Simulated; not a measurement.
# Ti₂O: a line through an energy map, part 2 of 2

How does the energy of Ti2O (P-3m1, No. 164; 3 atoms in the cell) vary with c/a of the conventional cell, at volume per atom = 13.320 Å³?

DFT PBE+U, scalar-relativistic, plane waves, PAW. Earlier steps stand in the parts before.

### Step 6. Point (13.320 Å³, 1.633)

Contents of input.yaml:

```yaml
crystal:
  lattice:
    - [3.0461116268, 0.0, 0.0]
    - [-1.5230558134, 2.6380100515, 0.0]
    - [0.0, 0.0, 4.9728254939]
  atoms:
    - { symbol: Ti, position: [0.6666666667, 0.3333333333, 0.2688408498] }
    - { symbol: Ti, position: [0.3333333333, 0.6666666667, 0.7311591502] }
    - { symbol: O, position: [0.0, 0.0, 0.0] }
basis:
  ecutwfc: 520.0
kpoints:
  mp_grid: { grid: [18, 18, 10] }
hamiltonian:
  xc: pbe
  pseudopotentials: { kind: paw, paw: { folder: soft_1 } }
  hubbard: { sites: [{ species: Ti, l: d, u_eff: 4.0 }] }
scf:
  occupations: { method: gaussian, width: 0.15 }
output:
  forces: true
  stress: true
  eigenvalues: true
```

Command:

```bash
$ dft run input.yaml --threads 2 --pin off --max-ram 4096MiB --backend cpu --events-out ev --progress --plain --runs-dir out
```

The program printed:

```text
Warning: RAYON_NUM_THREADS=2 ignored (pool sized by the plan → 2); use --threads N
Ti: projections on atomic orbitals take those of the free atom [Ne] 3s2 3p6 3d2 4s2, of charge +0.00 (hamiltonian.pseudopotentials.projection_atoms); the dataset's partial waves leave at most 4.5e-7 of an orbital's norm unspanned inside its sphere
O: projections on atomic orbitals take those of the free atom [He] 2s2 2p4, of charge +0.00 (hamiltonian.pseudopotentials.projection_atoms); the dataset's partial waves leave at most 1.9e-8 of an orbital's norm unspanned inside its sphere
Engine: dft, aarch64-unknown-linux-gnu
Pseudopotentials: kind: paw
Pseudopotential: Ti, paw, valence charge 12, recommended cutoff 420 eV (normal), <dir>
Pseudopotential: O, paw, valence charge 6, recommended cutoff 420 eV (normal), <dir>
Functional definition: PBE
  parameter kappa = 0.804
  parameter beta = 0.06672455060314922
  exchange = pbe_x(kappa = kappa, mu = beta*pi^2/3)
  correlation = pbe_c(beta = beta)
Crystal: 3 atoms, lattice volume = 39.960 Å³
Basis set: ecut = 520 eV, 1099 PW (Γ), exchange–correlation on 48×48×80 points (8 copies of the dense FFT grid, shifted against one another)
Bands: 19, of which v1, the nominal top of the filled ones, is band 15 counted from 1 (14 counted from 0)
Symmetry: 12 space group operations
Space group: P-3m1 (ITA 164), of the structure as read, at distance tolerance 3.4e-5 Å
k-points: 330 of 3240
Non-local potential: Ti, projectors of the file, l = 0: 3, l = 1: 2, l = 2: 3, l = 3: 1
Non-local potential: O, projectors of the file, l = 0: 2, l = 1: 2, l = 2: 1
PAW form: soft (Blöchl's): semilocal exchange-correlation on the pseudo side does not see the compensation charge
PAW one-centre angular grid: Ti, 590 points (default); XC on 64 Gauss nodes
PAW one-centre angular grid: O, 110 points (default); XC on 64 Gauss nodes
Initial density: superposition of atomic densities (chi_scale 0.1, normalization cell, long waves of neutral atoms under a Hubbard term (reshape's long-wave potential 0.17 eV rms, cloud 2.26 Å wide))
Initial wavefunctions: pseudopotential atomic-orbital guess
Functional: x = pbe(κ = 0.804, μ = 0.2195149727645171), c = pbe(β = 0.06672455060314922)
SCF iter   1: F=—  HF=-5564.408258 eV  |F-HF|=—  |Δ(HF+E_count)|=         —  Δρ=1.37e-1  dr2=1.52e1  ethr=3.10e-3  ⟨swp⟩=3.4  Hψ=23402  notcnv=0
preconditioner: auto → Kerker (q_TF=auto, 2.601 Å⁻¹)  [metal: Δε(μ)=0.007 eV  Ē_g=6.644 eV  σ=0.150 eV  W_gap=0.03  n_scr=10 (ndim 8)  ℏωp=22.0 eV  f_vac=0.000  D(μ)=0.95/eV (n_scr^D=2)]
SCF iter   2: F=—  HF=-5562.527993 eV  |F-HF|=—  |Δ(HF+E_count)|=    1.88e0  Δρ=5.63e-2  dr2=3.45e0  ethr=3.10e-3  ⟨swp⟩=2.8  Hψ=13083  notcnv=0
SCF iter   3: F=—  HF=-5562.060682 eV  |F-HF|=—  |Δ(HF+E_count)|=   4.67e-1  Δρ=2.99e-2  dr2=1.70e0  ethr=3.10e-3  ⟨swp⟩=2.0  Hψ=12051  notcnv=0
SCF iter   4: F=—  HF=-5561.627176 eV  |F-HF|=—  |Δ(HF+E_count)|=   4.34e-1  Δρ=9.69e-3  dr2=1.09e-1  ethr=3.10e-3  ⟨swp⟩=2.7  Hψ=9859  notcnv=0
SCF iter   5: F=—  HF=-5561.611127 eV  |F-HF|=—  |Δ(HF+E_count)|=   1.60e-2  Δρ=3.81e-3  dr2=3.82e-3  ethr=3.65e-4  ⟨swp⟩=2.0  Hψ=10645  notcnv=0
SCF iter   6: F=—  HF=-5561.614392 eV  |F-HF|=—  |Δ(HF+E_count)|=   3.27e-3  Δρ=1.60e-3  dr2=6.77e-4  ethr=1.27e-5  ⟨swp⟩=2.0  Hψ=8263  notcnv=0
SCF iter   7: F=—  HF=-5561.614961 eV  |F-HF|=—  |Δ(HF+E_count)|=   5.69e-4  Δρ=7.85e-4  dr2=1.69e-4  ethr=2.26e-6  ⟨swp⟩=3.0  Hψ=11846  notcnv=0
SCF iter   8: F=—  HF=-5561.615018 eV  |F-HF|=—  |Δ(HF+E_count)|=   5.61e-5  Δρ=2.00e-4  dr2=1.36e-5  ethr=5.63e-7  ⟨swp⟩=2.0  Hψ=11079  notcnv=0
SCF iter   9: F=—  HF=-5561.615016 eV  |F-HF|=—  |Δ(HF+E_count)|=   1.80e-6  Δρ=9.40e-5  dr2=3.40e-6  ethr=4.55e-8  ⟨swp⟩=2.0  Hψ=10512  notcnv=0
SCF iter  10: F=—  HF=-5561.615015 eV  |F-HF|=—  |Δ(HF+E_count)|=   3.81e-7  Δρ=2.70e-5  dr2=2.21e-7  ethr=1.13e-8  ⟨swp⟩=2.9  Hψ=10948  notcnv=0
SCF iter  11: F=-5561.615015 eV  HF=-5561.615015 eV  |F-HF|=4.52e-9  |Δ(HF+E_count)|=   1.31e-8  Δρ=6.33e-6  dr2=9.72e-9  ethr=3.33e-10  ⟨swp⟩=7.1  Hψ=29036  notcnv=0
SCF 1 converged in 11 iterations: F = -5561.615015 eV  dr2 = 9.72e-9
SCF converged after 11 iterations
Free energy (F): -5561.615015 eV
Harris-Foulkes:  -5561.615015 eV  (|F-HF|=4.52e-9)
Internal energy: -5561.598624 eV  (E = F + TS)
E sigma→0 (E₀):  -5561.606820 eV
Entropy (-TS):   -0.016391 eV (-5.464 meV/atom)
Fermi energy:    14.272563 eV
--- Per-component energies (eV) ---
  E_band       = -308.222581
  E_kinetic    = 724.657517
  E_local      = -1982.809372  (includes V_loc(G=0)·N_el)
  E_nonlocal   = 171.205738
  E_hartree    = 771.325860
  E_xc         = -303.590212
  E_vxc        = -381.913146  (∫ρ·V_xc dr)
  E_hubbard    = 7.831118  (on-site DFT+U / exact-exchange correction)
  E_vhub       = 4.678236  (the Hubbard potential's part of the band-sum identity)
  E_paw        = -2244.570952  (= ΣΔE_a)
  E_vpaw       = -386.693434  (= ΣTr[D̂ρ^β])
  E_aug_tail   = 0.000169  (compensation charges beyond the density's cutoff)
  E_ewald      = -2705.648491
  E_smearing   = -0.016391  (= −TS)
  E_closure    = -0.000000  (closes the sum)
  Σ components = -5561.615015   (vs F -5561.615015, Δ=0.00e0)
--- Forces (eV/Å), atoms counted from 1 ---
  atom   1  Ti    -0.00000000     0.00000000    -0.09265768
  atom   2  Ti    -0.00000000    -0.00000000     0.09265768
  atom   3  O      0.00000000     0.00000000     0.00000000
  max |Σ_I F_I| component: 1.39e-17 eV/Å
--- Stress (GPa, compression-positive) ---
       -7.814150       0.000000       0.000000
        0.000000      -7.814150      -0.000000
       -0.000000       0.000000      -7.709886
  P = ⅓ Tr σ = -7.7794 GPa (-77.794 kbar)
--- Band table (eV; the first three rows and the last of 330) ---
  k-point 0: bands = ["-44.0285", "-43.9401", "-20.4723", "-20.0874", "-20.0874", "-20.0256", "-20.0256", "-19.9720", "-6.6128", "6.8306", "8.6019", "8.6019", "9.8373", "13.7644", "14.1390", "14.8009", "14.8009", "15.2884", "15.2884"]
  k-point 1: bands = ["-44.0269", "-43.9420", "-20.4609", "-20.0865", "-20.0865", "-20.0265", "-20.0265", "-19.9843", "-6.6094", "6.7682", "8.5974", "8.5974", "9.9775", "13.6045", "14.2900", "14.7743", "14.7743", "15.3042", "15.3042"]
  k-point 2: bands = ["-44.0224", "-43.9474", "-20.4279", "-20.0839", "-20.0839", "-20.0290", "-20.0290", "-20.0196", "-6.6004", "6.6208", "8.5858", "8.5858", "10.3516", "13.3294", "14.5278", "14.6961", "14.6961", "15.4088", "15.4088"]
  k-point 329: bands = ["-43.9299", "-43.9299", "-20.3638", "-20.3638", "-20.3193", "-20.2900", "-20.0579", "-20.0579", "-6.0415", "7.0174", "7.0174", "7.6575", "13.3596", "13.4573", "13.4573", "15.2720", "15.2720", "15.6153", "16.6339"]
Occupation matrices written to <dir>
```

Wall time 28 s (2 threads of Arm Neoverse N1, shared host); peak memory 0.79 GiB.

Energy on the map's scale: 17 meV/atom.

### Step 7. The run at (13.320 Å³, 1.843)

Edit input.yaml of step 6 so:

```diff
@@ -2,5 +2,5 @@
   lattice:
-    - [3.0461116268, 0.0, 0.0]
-    - [-1.5230558134, 2.6380100515, 0.0]
-    - [0.0, 0.0, 4.9728254939]
+    - [2.9253779455, 0.0, 0.0]
+    - [-1.4626889728, 2.5334516165, 0.0]
+    - [0.0, 0.0, 5.3917640914]
   atoms:
```

Command:

```bash
$ dft run input.yaml --threads 2 --pin off --max-ram 4096MiB --backend cpu --events-out ev --progress --plain --runs-dir out
```

The program printed:

```text
[... 38 lines left out ...]
SCF 1 converged in 11 iterations: F = -5561.389023 eV  dr2 = 3.62e-8
SCF converged after 11 iterations
Free energy (F): -5561.389023 eV
Harris-Foulkes:  -5561.389023 eV  (|F-HF|=2.07e-8)
Internal energy: -5561.365202 eV  (E = F + TS)
E sigma→0 (E₀):  -5561.377113 eV
Entropy (-TS):   -0.023821 eV (-7.940 meV/atom)
Fermi energy:    14.105598 eV
--- Per-component energies (eV) ---
  E_band       = -307.652927
  E_kinetic    = 724.901865
  E_local      = -1988.602827  (includes V_loc(G=0)·N_el)
  E_nonlocal   = 171.306077
  E_hartree    = 774.422448
  E_xc         = -303.582491
  E_vxc        = -381.887414  (∫ρ·V_xc dr)
  E_hubbard    = 7.776108  (on-site DFT+U / exact-exchange correction)
  E_vhub       = 4.616847  (the Hubbard potential's part of the band-sum identity)
  E_paw        = -2244.651159  (= ΣΔE_a)
  E_vpaw       = -386.837441  (= ΣTr[D̂ρ^β])
  E_aug_tail   = 0.000149  (compensation charges beyond the density's cutoff)
  E_ewald      = -2702.935373
  E_smearing   = -0.023821  (= −TS)
  E_closure    = -0.000000  (closes the sum)
  Σ components = -5561.389023   (vs F -5561.389023, Δ=0.00e0)
--- Forces (eV/Å), atoms counted from 1 ---
  atom   1  Ti    -0.00000000     0.00000000     0.04033721
  atom   2  Ti     0.00000000    -0.00000000    -0.04033721
  atom   3  O      0.00000000     0.00000000     0.00000000
  max |Σ_I F_I| component: 3.70e-17 eV/Å
--- Stress (GPa, compression-positive) ---
        0.242472      -0.000000       0.000000
       -0.000000       0.242472       0.000000
        0.000000       0.000000     -20.969658
  P = ⅓ Tr σ = -6.8282 GPa (-68.282 kbar)
--- Band table (eV; the first three rows and the last of 330) ---
  k-point 0: bands = ["-44.0726", "-44.0130", "-20.5553", "-20.1778", "-20.0002", "-20.0002", "-19.9694", "-19.9694", "-6.5396", "6.7655", "9.2411", "9.2411", "9.4854", "13.4296", "13.6969", "14.6750", "14.6750", "15.1554", "15.1554"]
  k-point 1: bands = ["-44.0717", "-44.0144", "-20.5467", "-20.1869", "-19.9998", "-19.9998", "-19.9698", "-19.9698", "-6.5373", "6.7069", "9.2385", "9.2385", "9.6139", "13.2350", "13.8589", "14.6568", "14.6568", "15.1892", "15.1892"]
  k-point 2: bands = ["-44.0689", "-44.0183", "-20.5216", "-20.2131", "-19.9988", "-19.9988", "-19.9708", "-19.9708", "-6.5314", "6.5693", "9.2317", "9.2317", "9.9542", "12.9171", "14.0729", "14.6145", "14.6145", "15.2754", "15.2754"]
  k-point 329: bands = ["-43.9597", "-43.9597", "-20.3740", "-20.3740", "-20.3384", "-20.3239", "-20.1919", "-20.1919", "-5.7879", "7.1906", "7.1906", "7.6502", "13.3160", "13.4129", "13.4129", "15.1856", "15.4780", "15.4780", "16.5044"]
Occupation matrices written to <dir>
```

Run time: 29 s. Hardware: 2 threads of Arm Neoverse N1, shared host; peak memory 0.79 GiB.

That is 92 meV/atom from the zero.

### Step 8. Grid point (13.320 Å³, 1.958)

Edit input.yaml of step 7 so:

```diff
@@ -2,5 +2,5 @@
   lattice:
-    - [2.9253779455, 0.0, 0.0]
-    - [-1.4626889728, 2.5334516165, 0.0]
-    - [0.0, 0.0, 5.3917640914]
+    - [2.8668027724, 0.0, 0.0]
+    - [-1.4334013862, 2.4827240286, 0.0]
+    - [0.0, 0.0, 5.6143465496]
   atoms:
```

Command:

```bash
$ dft run input.yaml --threads 2 --pin off --max-ram 4096MiB --backend cpu --events-out ev --progress --plain --runs-dir out
```

The program printed:

```text
Warning: RAYON_NUM_THREADS=2 ignored (pool sized by the plan → 2); use --threads N
Ti: projections on atomic orbitals take those of the free atom [Ne] 3s2 3p6 3d2 4s2, of charge +0.00 (hamiltonian.pseudopotentials.projection_atoms); the dataset's partial waves leave at most 4.5e-7 of an orbital's norm unspanned inside its sphere
O: projections on atomic orbitals take those of the free atom [He] 2s2 2p4, of charge +0.00 (hamiltonian.pseudopotentials.projection_atoms); the dataset's partial waves leave at most 1.9e-8 of an orbital's norm unspanned inside its sphere
Engine: dft, aarch64-unknown-linux-gnu
Pseudopotentials: kind: paw
Pseudopotential: Ti, paw, valence charge 12, recommended cutoff 420 eV (normal), <dir>
Pseudopotential: O, paw, valence charge 6, recommended cutoff 420 eV (normal), <dir>
Functional definition: PBE
  parameter kappa = 0.804
  parameter beta = 0.06672455060314922
  exchange = pbe_x(kappa = kappa, mu = beta*pi^2/3)
  correlation = pbe_c(beta = beta)
Crystal: 3 atoms, lattice volume = 39.960 Å³
Basis set: ecut = 520 eV, 1089 PW (Γ), exchange–correlation on 48×48×90 points (8 copies of the dense FFT grid, shifted against one another)
Bands: 19, of which v1, the nominal top of the filled ones, is band 15 counted from 1 (14 counted from 0)
Symmetry: 12 space group operations
Space group: P-3m1 (ITA 164), of the structure as read, at distance tolerance 3.4e-5 Å
k-points: 330 of 3240
Non-local potential: Ti, projectors of the file, l = 0: 3, l = 1: 2, l = 2: 3, l = 3: 1
Non-local potential: O, projectors of the file, l = 0: 2, l = 1: 2, l = 2: 1
PAW form: soft (Blöchl's): semilocal exchange-correlation on the pseudo side does not see the compensation charge
PAW one-centre angular grid: Ti, 590 points (default); XC on 64 Gauss nodes
PAW one-centre angular grid: O, 110 points (default); XC on 64 Gauss nodes
Initial density: superposition of atomic densities (chi_scale 0.1, normalization cell, long waves of neutral atoms under a Hubbard term (reshape's long-wave potential 0.45 eV rms, cloud 2.26 Å wide))
Initial wavefunctions: pseudopotential atomic-orbital guess
Functional: x = pbe(κ = 0.804, μ = 0.2195149727645171), c = pbe(β = 0.06672455060314922)
SCF iter   1: F=—  HF=-5564.374111 eV  |F-HF|=—  |Δ(HF+E_count)|=         —  Δρ=1.58e-1  dr2=2.24e1  ethr=3.10e-3  ⟨swp⟩=3.6  Hψ=23717  notcnv=0
preconditioner: auto → Kerker (q_TF=auto, 2.601 Å⁻¹)  [metal: Δε(μ)=0.005 eV  Ē_g=6.044 eV  σ=0.150 eV  W_gap=0.02  n_scr=10 (ndim 8)  ℏωp=22.0 eV  f_vac=0.000  D(μ)=1.77/eV (n_scr^D=22)]
SCF iter   2: F=—  HF=-5562.178233 eV  |F-HF|=—  |Δ(HF+E_count)|=    2.20e0  Δρ=7.22e-2  dr2=4.21e0  ethr=3.10e-3  ⟨swp⟩=3.1  Hψ=14206  notcnv=0
SCF iter   3: F=—  HF=-5561.682122 eV  |F-HF|=—  |Δ(HF+E_count)|=   4.96e-1  Δρ=3.23e-2  dr2=2.35e0  ethr=3.10e-3  ⟨swp⟩=2.0  Hψ=12551  notcnv=0
SCF iter   4: F=—  HF=-5561.186453 eV  |F-HF|=—  |Δ(HF+E_count)|=   4.96e-1  Δρ=1.65e-2  dr2=3.00e-1  ethr=3.10e-3  ⟨swp⟩=2.9  Hψ=10473  notcnv=0
SCF iter   5: F=—  HF=-5561.130928 eV  |F-HF|=—  |Δ(HF+E_count)|=   5.55e-2  Δρ=5.48e-3  dr2=9.15e-3  ethr=1.00e-3  ⟨swp⟩=2.1  Hψ=11027  notcnv=0
SCF iter   6: F=—  HF=-5561.134191 eV  |F-HF|=—  |Δ(HF+E_count)|=   3.26e-3  Δρ=1.65e-3  dr2=6.21e-4  ethr=3.05e-5  ⟨swp⟩=2.0  Hψ=8791  notcnv=0
SCF iter   7: F=—  HF=-5561.134858 eV  |F-HF|=—  |Δ(HF+E_count)|=   6.67e-4  Δρ=7.11e-4  dr2=1.04e-4  ethr=2.07e-6  ⟨swp⟩=2.6  Hψ=11017  notcnv=0
SCF iter   8: F=—  HF=-5561.134978 eV  |F-HF|=—  |Δ(HF+E_count)|=   1.19e-4  Δρ=3.21e-4  dr2=3.67e-5  ethr=3.45e-7  ⟨swp⟩=2.0  Hψ=11354  notcnv=0
SCF iter   9: F=—  HF=-5561.134991 eV  |F-HF|=—  |Δ(HF+E_count)|=   1.31e-5  Δρ=1.03e-4  dr2=3.37e-6  ethr=1.22e-7  ⟨swp⟩=2.0  Hψ=11397  notcnv=0
SCF iter  10: F=—  HF=-5561.134991 eV  |F-HF|=—  |Δ(HF+E_count)|=   2.33e-7  Δρ=2.67e-5  dr2=2.51e-7  ethr=1.12e-8  ⟨swp⟩=2.8  Hψ=10626  notcnv=0
SCF iter  11: F=-5561.134991 eV  HF=-5561.134991 eV  |F-HF|=2.61e-8  |Δ(HF+E_count)|=   1.01e-7  Δρ=8.82e-6  dr2=3.46e-8  ethr=3.33e-10  ⟨swp⟩=6.2  Hψ=30263  notcnv=0
SCF 1 converged in 11 iterations: F = -5561.134991 eV  dr2 = 3.46e-8
SCF converged after 11 iterations
Free energy (F): -5561.134991 eV
Harris-Foulkes:  -5561.134991 eV  (|F-HF|=2.61e-8)
Internal energy: -5561.111223 eV  (E = F + TS)
E sigma→0 (E₀):  -5561.123107 eV
Entropy (-TS):   -0.023768 eV (-7.923 meV/atom)
Fermi energy:    13.988560 eV
--- Per-component energies (eV) ---
  E_band       = -306.737508
  E_kinetic    = 725.506214
  E_local      = -1996.476628  (includes V_loc(G=0)·N_el)
  E_nonlocal   = 171.504699
  E_hartree    = 778.671831
  E_xc         = -303.637353
  E_vxc        = -381.953220  (∫ρ·V_xc dr)
  E_hubbard    = 7.725753  (on-site DFT+U / exact-exchange correction)
  E_vhub       = 4.517222  (the Hubbard potential's part of the band-sum identity)
  E_paw        = -2244.826432  (= ΣΔE_a)
  E_vpaw       = -387.174338  (= ΣTr[D̂ρ^β])
  E_aug_tail   = 0.000137  (compensation charges beyond the density's cutoff)
  E_ewald      = -2699.579445
  E_smearing   = -0.023768  (= −TS)
  E_closure    = -0.000000  (closes the sum)
  Σ components = -5561.134991   (vs F -5561.134991, Δ=0.00e0)
--- Forces (eV/Å), atoms counted from 1 ---
  atom   1  Ti     0.00000000     0.00000000    -0.27916587
  atom   2  Ti    -0.00000000    -0.00000000     0.27916587
  atom   3  O      0.00000000     0.00000000     0.00000000
  max |Σ_I F_I| component: 3.70e-17 eV/Å
--- Stress (GPa, compression-positive) ---
        3.709330       0.000000      -0.000000
        0.000000       3.709330       0.000000
       -0.000000       0.000000     -25.243215
  P = ⅓ Tr σ = -5.9415 GPa (-59.415 kbar)
--- Band table (eV; the first three rows and the last of 330) ---
  k-point 0: bands = ["-44.1041", "-44.0552", "-20.6026", "-20.2852", "-19.9570", "-19.9570", "-19.9361", "-19.9361", "-6.3820", "6.8107", "9.2454", "9.7231", "9.7231", "13.1743", "13.4251", "14.5857", "14.5857", "15.0457", "15.0457"]
  k-point 1: bands = ["-44.1033", "-44.0565", "-20.5953", "-20.2927", "-19.9568", "-19.9568", "-19.9363", "-19.9363", "-6.3801", "6.7497", "9.3739", "9.7212", "9.7212", "12.9741", "13.5829", "14.5717", "14.5717", "15.0719", "15.0719"]
  k-point 2: bands = ["-44.1012", "-44.0599", "-20.5742", "-20.3145", "-19.9562", "-19.9562", "-19.9369", "-19.9369", "-6.3753", "6.6084", "9.7100", "9.7160", "9.7160", "12.6467", "13.7800", "14.5394", "14.5394", "15.1369", "15.1369"]
  k-point 329: bands = ["-43.9758", "-43.9758", "-20.3952", "-20.3952", "-20.3616", "-20.3508", "-20.2584", "-20.2584", "-5.5087", "7.4211", "7.4211", "7.7683", "13.2571", "13.3649", "13.3649", "14.9137", "15.5256", "15.5256", "16.4007"]
Occupation matrices written to <dir>
```

It took 29 s on 2 threads of Arm Neoverse N1, shared host; peak memory 0.79 GiB.

Energy on the map's scale: 177 meV/atom.

### Step 9. The line in numbers

The summary covers parts 1 to 2.

| c/a of the conventional cell | step | energy (meV/atom) | slope (meV/atom per unit) | pressure (GPa) | largest force on an atom (eV/Å) |
| --- | --- | --- | --- | --- | --- |
| 1.361 | 3 | 211 | −1527 | −5.69 | 1.46 |
| 1.446 | 4 | 104 | −989 | −6.82 | 0.90 |
| 1.536 | 5 | 39 | −464 | −7.54 | 0.44 |
| 1.633 | 6 | 17 | −4 | −7.78 | 0.09 |
| 1.735 | – | 37 | 369 | −7.51 | 0.08 |
| 1.843 | 7 | 92 | 638 | −6.83 | 0.04 |
| 1.958 | 8 | 177 | 819 | −5.94 | 0.28 |

Energies count from the relaxed crystal. Rows without a step come from runs not printed here or follow by symmetry. Slopes come from the forces (and the stress, where the cell changes), not from differences of energies.

Of the points computed the energy is lowest at 1.633, 17 meV/atom from the zero. A fit to energies and slopes at the lowest point and its two neighbours puts the minimum at 1.6335, with a curvature of about 4200 meV/atom per (unit)². The highest point computed, at 1.361, lies 194 meV/atom above the lowest. This is one cut through a surface in two coordinates; the map's lowest point lies off it. With the other coordinates free, the energies away from the reference would be the same or lower. The final runs have no spin polarisation, so a magnetic state may lie lower.
